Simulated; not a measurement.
# CH5ClGaN: single points with varied inputs

How do the results and run time of CH5ClGaN respond when the settings are drawn wide?

The runs use an electronic-structure code, Gaussian basis; the settings change from run to run.

## (1) The molecule

An earlier PBE0-D4 in a triple-zeta def2 set relaxation fixed the geometry.

SMILES `[CH3][Ga]([NH2])[Cl]`, 9 atoms, charge 0, spin multiplicity 1.

Atoms are counted from 1 here; the program's logs count them from 0.

Bond lengths: C1–Ga2 1.946 Å, C1–H5 1.091 Å, C1–H6 1.091 Å, C1–H7 1.090 Å, Ga2–N3 1.804 Å, Ga2–Cl4 2.159 Å, N3–H8 1.005 Å, N3–H9 1.005 Å. Angles: Ga2–C1–H5 109.7°, Ga2–C1–H6 109.7°, Ga2–C1–H7 111.5°, H5–C1–H6 107.8°, H5–C1–H7 109.1°, H6–C1–H7 109.0°, C1–Ga2–N3 128.0°, C1–Ga2–Cl4 119.7°, N3–Ga2–Cl4 112.2°, Ga2–N3–H8 124.5°, Ga2–N3–H9 122.7°, H8–N3–H9 112.7°.

## (2) PBE/def2-SVP

Options: coordinates scaled by 1.05, D3(BJ) dispersion, the search for lower states set to light.

Contents of in.yaml:

```yaml
crystal:
  periodic: [false, false, false]
  atoms:
    - {symbol: C, position_ang: [0.124504, 1.408758, -0.828294]}
    - {symbol: Ga, position_ang: [0.116015, -0.538580, -0.209786]}
    - {symbol: N, position_ang: [-0.318559, -1.216464, 1.505291]}
    - {symbol: Cl, position_ang: [0.680028, -2.183418, -1.664571]}
    - {symbol: H, position_ang: [-0.572649, 1.530997, -1.729289]}
    - {symbol: H, position_ang: [1.181120, 1.703484, -1.159754]}
    - {symbol: H, position_ang: [-0.215005, 2.115394, 0.006067]}
    - {symbol: H, position_ang: [-0.608907, -0.622299, 2.327545]}
    - {symbol: H, position_ang: [-0.293727, -2.246590, 1.734729]}
basis:
  gaussian: {orbitals: def2-SVP}
hamiltonian: {xc: {name: PBE}, dispersion: d3bj}
scf: {lower_state_search: light}
```

The run is started by

```console
$ dft run in.yaml --threads 4 --pin off --events-out ev --progress --plain --max-ram 10444MiB
```

What it wrote:

```text
Functional definition: PBE
  name "PBE"
  cite "Perdew, Burke & Ernzerhof, Phys. Rev. Lett. 77, 3865 (1996) doi:10.1103/PhysRevLett.77.3865"
  parent pbe
  parameter kappa = 0.804
  parameter beta = 0.06672455060314922
  exchange = pbe_x(kappa = kappa, mu = beta*pi^2/3)
  correlation = pbe_c(beta = beta)
1170 factors; their error is unknown
mean field evaluation 1: about -67466.8150 eV, gradient 8.5e1 eV
mean field evaluation 2: about -67404.7450 eV, gradient 1.6e2 eV
mean field evaluation 4: about -67481.6033 eV, gradient 1.6e1 eV
mean field evaluation 8: about -67482.2666 eV, gradient 1.3e-1 eV
mean field evaluation 16: about -67482.2070 eV, gradient 2.5e-4 eV
mean field -67482.20699745 eV, -2479.9253660734 hartree, gradient 7.7e-5 eV, S^2 0.000000; 0 other end points of the search recorded, 0 dependent functions left out
reference -67482.20703657 eV, -2479.9253675111 hartree; 33, 33 occupied and 70, 70 virtual orbitals, 1170 factors
Total energy: -67482.36209806 eV, -2479.9310659157 hartree
```

Run time: 0.6 s. Hardware: 4 threads of Arm Neoverse V2, shared host.

## (3) r2SCAN0/cc-pVTZ

Set apart from the defaults: coordinates scaled by 1.12, a point charge of 0.50 e beside it, D3(BJ) with three-body dispersion.

Contents of in.yaml:

```yaml
crystal:
  periodic: [false, false, false]
  atoms:
    - {symbol: C, position_ang: [0.132804, 1.502675, -0.883514]}
    - {symbol: Ga, position_ang: [0.123750, -0.574485, -0.223772]}
    - {symbol: N, position_ang: [-0.339796, -1.297562, 1.605644]}
    - {symbol: Cl, position_ang: [0.725364, -2.328980, -1.775542]}
    - {symbol: H, position_ang: [-0.610826, 1.633063, -1.844575]}
    - {symbol: H, position_ang: [1.259862, 1.817050, -1.237071]}
    - {symbol: H, position_ang: [-0.229339, 2.256421, 0.006472]}
    - {symbol: H, position_ang: [-0.649500, -0.663786, 2.482714]}
    - {symbol: H, position_ang: [-0.313309, -2.396363, 1.850378]}
basis:
  gaussian: {orbitals: cc-pVTZ, point_charges: [{charge: 0.50, position_ang: [6.121, 0.905, 0.568]}]}
hamiltonian: {xc: {name: r2SCAN0}, dispersion: d3bjatm}
output: {forces: true}
```

The command is unchanged.

What it wrote, shortened:

```text
Functional definition: r2SCAN0
  name "r2SCAN0"
  cite "Bursch, Neugebauer, Ehlert & Grimme, J. Chem. Phys. 156, 134105 (2022) doi:10.1063/5.0086040"
  cite "Furness, Kaplan, Ning, Perdew & Sun, J. Phys. Chem. Lett. 11, 8208 (2020) doi:10.1021/acs.jpclett.0c02405"
  cite "Furness, Kaplan, Ning, Perdew & Sun, J. Phys. Chem. Lett. 11, 9248 (2020) doi:10.1021/acs.jpclett.0c03077"
  parent r2scan
[...]
1350 factors; their error is unknown
[...]
mean field -67508.06629942 eV, -2480.8756778927 hartree, gradient 1.4e-5 eV, S^2 0.000000; 0 other end points of the search recorded, 0 dependent functions left out
[...]
reference -67508.06631012 eV, -2480.8756782860 hartree; 33, 33 occupied and 174, 174 virtual orbitals, 1350 factors
Total energy: -67508.11877283 eV, -2480.8776062550 hartree
Atom 0 at     0.132804     1.502675    -0.883514 Å, force     0.069946     1.079601    -0.477731 eV/Å
Atom 1 at     0.123750    -0.574485    -0.223772 Å, force    -0.371085    -0.712160     1.033208 eV/Å
Atom 2 at    -0.339796    -1.297562     1.605644 Å, force    -0.081215    -0.340799     0.649088 eV/Å
Atom 3 at     0.725364    -2.328980    -1.775542 Å, force    -0.569291     1.828737     1.628686 eV/Å
Atom 4 at    -0.610826     1.633063    -1.844575 Å, force     2.007272    -0.456226     2.626491 eV/Å
Atom 5 at     1.259862     1.817050    -1.237071 Å, force    -3.027084    -0.916978     0.963751 eV/Å
Atom 6 at    -0.229339     2.256421     0.006472 Å, force     0.971062    -2.141770    -2.354765 eV/Å
Atom 7 at    -0.649500    -0.663786     2.482714 Å, force     1.100487    -2.292217    -3.173593 eV/Å
Atom 8 at    -0.313309    -2.396363     1.850378 Å, force    -0.110720     3.967361    -0.889942 eV/Å
Dipole moment:    -0.270723     0.585477     0.444835 e Å
```

Run time: 4 s. Hardware: 4 threads of Arm Neoverse V2, shared host; peak memory 0.59 GiB.

Largest force 4.067 eV/Å, dipole 3.76 D.

## (4) revPBE0/def2-mTZVP

Set apart from the defaults: finite nuclei, D4 dispersion, high accuracy, the search for lower states set to off.

Contents of in.yaml:

```yaml
crystal:
  periodic: [false, false, false]
  atoms:
    - {symbol: C, position_ang: [0.118575, 1.341674, -0.788852]}
    - {symbol: Ga, position_ang: [0.110491, -0.512933, -0.199796]}
    - {symbol: N, position_ang: [-0.303389, -1.158537, 1.433611]}
    - {symbol: Cl, position_ang: [0.647646, -2.079446, -1.585306]}
    - {symbol: H, position_ang: [-0.545380, 1.458092, -1.646942]}
    - {symbol: H, position_ang: [1.124877, 1.622366, -1.104527]}
    - {symbol: H, position_ang: [-0.204767, 2.014661, 0.005779]}
    - {symbol: H, position_ang: [-0.579911, -0.592666, 2.216709]}
    - {symbol: H, position_ang: [-0.279740, -2.139610, 1.652123]}
basis:
  gaussian: {orbitals: def2-mTZVP, nuclear_model: gaussian}
hamiltonian: {xc: {name: revPBE0}, dispersion: d4}
accuracy: high
scf: {lower_state_search: off}
```

The command is unchanged.

What it wrote, shortened:

```text
Functional definition: revPBE0
  name "revPBE0"
  cite "Zhang & Yang, Phys. Rev. Lett. 80, 890 (1998) doi:10.1103/PhysRevLett.80.890"
  cite "Adamo & Barone, J. Chem. Phys. 110, 6158 (1999) doi:10.1063/1.478522"
  cite "Perdew, Burke & Ernzerhof, Phys. Rev. Lett. 77, 3865 (1996) doi:10.1103/PhysRevLett.77.3865"
[...]
2182 factors; integrals over basis functions are off by at most 5.4e-9 eV
[...]
mean field -67505.51531357 eV, -2480.7819308921 hartree, gradient 1.8e-8 eV, S^2 0.000000; 0 other end points of the search recorded, 0 dependent functions left out
reference -67505.51531715 eV, -2480.7819310237 hartree; 33, 33 occupied and 78, 78 virtual orbitals, 2182 factors
Total energy: -67505.93488212 eV, -2480.7973497517 hartree
Checks for a lower state left out: stability, starts, cluster_reference, orbital_swaps, neighbouring_geometries, increment
```

It took 1.9 s on 4 threads of Arm Neoverse V2, shared host.

## (5) B2GP-PLYP/aug-cc-pVDZ

Options: unrestricted orbitals.

Changes to in.yaml since step 4:

```diff
@@ -13,5 +13,5 @@
 basis:
-  gaussian: {orbitals: def2-mTZVP, nuclear_model: gaussian}
-hamiltonian: {xc: {name: revPBE0}, dispersion: d4}
-accuracy: high
-scf: {lower_state_search: off}
+  gaussian: {orbitals: aug-cc-pVDZ}
+magnetization: {spin_polarized: true, initial_magnetization: 0}
+hamiltonian: {xc: {name: B2GP-PLYP}}
+output: {forces: true}
```

The command is unchanged.

What it wrote, shortened:

```text
Functional definition: B2GP-PLYP
  name "B2GP-PLYP"
  cite "Karton, Tarnopolsky, Lamère, Schatz & Martin, J. Phys. Chem. A 112, 12868 (2008) doi:10.1021/jp801805p"
  cite "Becke, Phys. Rev. A 38, 3098 (1988) doi:10.1103/PhysRevA.38.3098"
  cite "Lee, Yang & Parr, Phys. Rev. B 37, 785 (1988) doi:10.1103/PhysRevB.37.785"
[...]
1561 factors; integrals over basis functions are off by at most 8.9e-4 eV
[...]
mean field -67481.17689187 eV, -2479.8875103917 hartree, gradient 8.4e-6 eV, S^2 0.000000; 0 other end points of the search recorded, 0 dependent functions left out
16 core orbitals not correlated: weight in the atoms' cores, before any rotation towards them, 1.000 or more for the frozen orbitals, at most 0.000 for the correlated occupied ones
reference -67481.17704190 eV, -2479.8875159052 hartree; 17, 17 occupied and 121, 121 virtual orbitals, 1561 factors
second order -18.28618952 eV of doubles, -0.00000000 eV of singles
[...]
Total energy: -67487.76007013 eV, -2480.1294377304 hartree
Atom 0 at     0.118575     1.341674    -0.788852 Å, force    -0.008723    -0.086859     0.051838 eV/Å
Atom 1 at     0.110491    -0.512933    -0.199796 Å, force     0.002351     0.286802    -0.098412 eV/Å
Atom 2 at    -0.303389    -1.158537     1.433611 Å, force    -0.032171    -0.046580     0.125005 eV/Å
Atom 3 at     0.647646    -2.079446    -1.585306 Å, force     0.097290    -0.287690    -0.246827 eV/Å
Atom 4 at    -0.545380     1.458092    -1.646942 Å, force    -0.125283     0.033151    -0.159574 eV/Å
Atom 5 at     1.124877     1.622366    -1.104527 Å, force     0.187031     0.063422    -0.059294 eV/Å
Atom 6 at    -0.204767     2.014661     0.005779 Å, force    -0.057331     0.131758     0.139428 eV/Å
Atom 7 at    -0.579911    -0.592666     2.216709 Å, force    -0.057765     0.095559     0.171333 eV/Å
Atom 8 at    -0.279740    -2.139610     1.652123 Å, force    -0.005398    -0.189564     0.076501 eV/Å
Dipole moment:    -0.152374     0.424112     0.399426 e Å
```

Wall time 13 s (4 threads of Arm Neoverse V2, shared host); peak memory 0.93 GiB.

Largest force 0.391 eV/Å, dipole 2.89 D, ⟨S²⟩ 0.000.

## (6) B2PLYP/STO-3G

Options: unrestricted orbitals.

Changes to in.yaml since step 5:

```diff
@@ -13,5 +13,5 @@
 basis:
-  gaussian: {orbitals: aug-cc-pVDZ}
+  gaussian: {orbitals: STO-3G}
 magnetization: {spin_polarized: true, initial_magnetization: 0}
-hamiltonian: {xc: {name: B2GP-PLYP}}
+hamiltonian: {xc: {name: B2PLYP}}
 output: {forces: true}
```

The command is unchanged.

What it wrote, shortened:

```text
Functional definition: B2PLYP
  name "B2PLYP"
  cite "Grimme, J. Chem. Phys. 124, 034108 (2006) doi:10.1063/1.2148954"
  cite "Becke, Phys. Rev. A 38, 3098 (1988) doi:10.1103/PhysRevA.38.3098"
  cite "Lee, Yang & Parr, Phys. Rev. B 37, 785 (1988) doi:10.1103/PhysRevB.37.785"
[...]
486 factors; integrals over basis functions are off by at most 9.3e-5 eV
[...]
mean field -66707.23229515 eV, -2451.4455710607 hartree, gradient 2.7e-6 eV, S^2 0.000000; 5 other end points of the search recorded, 0 dependent functions left out
16 core orbitals not correlated: weight in the atoms' cores, before any rotation towards them, 1.000 or more for the frozen orbitals, at most 0.000 for the correlated occupied ones
reference -66707.23242842 eV, -2451.4455759583 hartree; 17, 17 occupied and 9, 9 virtual orbitals, 486 factors
second order -6.77214478 eV of doubles, -0.00000000 eV of singles
[...]
Total energy: -66709.06090751 eV, -2451.5127713254 hartree
Atom 0 at     0.118575     1.341674    -0.788852 Å, force     0.108934    -2.918779     0.537284 eV/Å
Atom 1 at     0.110491    -0.512933    -0.199796 Å, force    -1.317460    -0.224930     4.639099 eV/Å
Atom 2 at    -0.303389    -1.158537     1.433611 Å, force     2.011536     2.576709    -7.759692 eV/Å
Atom 3 at     0.647646    -2.079446    -1.585306 Å, force    -0.264524     0.660656     0.720366 eV/Å
Atom 4 at    -0.545380     1.458092    -1.646942 Å, force    -0.147214     0.226996    -0.180926 eV/Å
Atom 5 at     1.124877     1.622366    -1.104527 Å, force     0.179400     0.249871    -0.073752 eV/Å
Atom 6 at    -0.204767     2.014661     0.005779 Å, force    -0.059875     0.245370     0.100292 eV/Å
Atom 7 at    -0.579911    -0.592666     2.216709 Å, force    -0.483208     0.891879     1.399995 eV/Å
Atom 8 at    -0.279740    -2.139610     1.652123 Å, force    -0.027590    -1.707771     0.617336 eV/Å
Dipole moment:    -0.212573     0.272360     0.656812 e Å
```

It took 3 s on 4 threads of Arm Neoverse V2, shared host.

Largest force 8.420 eV/Å, dipole 3.56 D, ⟨S²⟩ 0.000.

(Continued in part 2 of 2.)
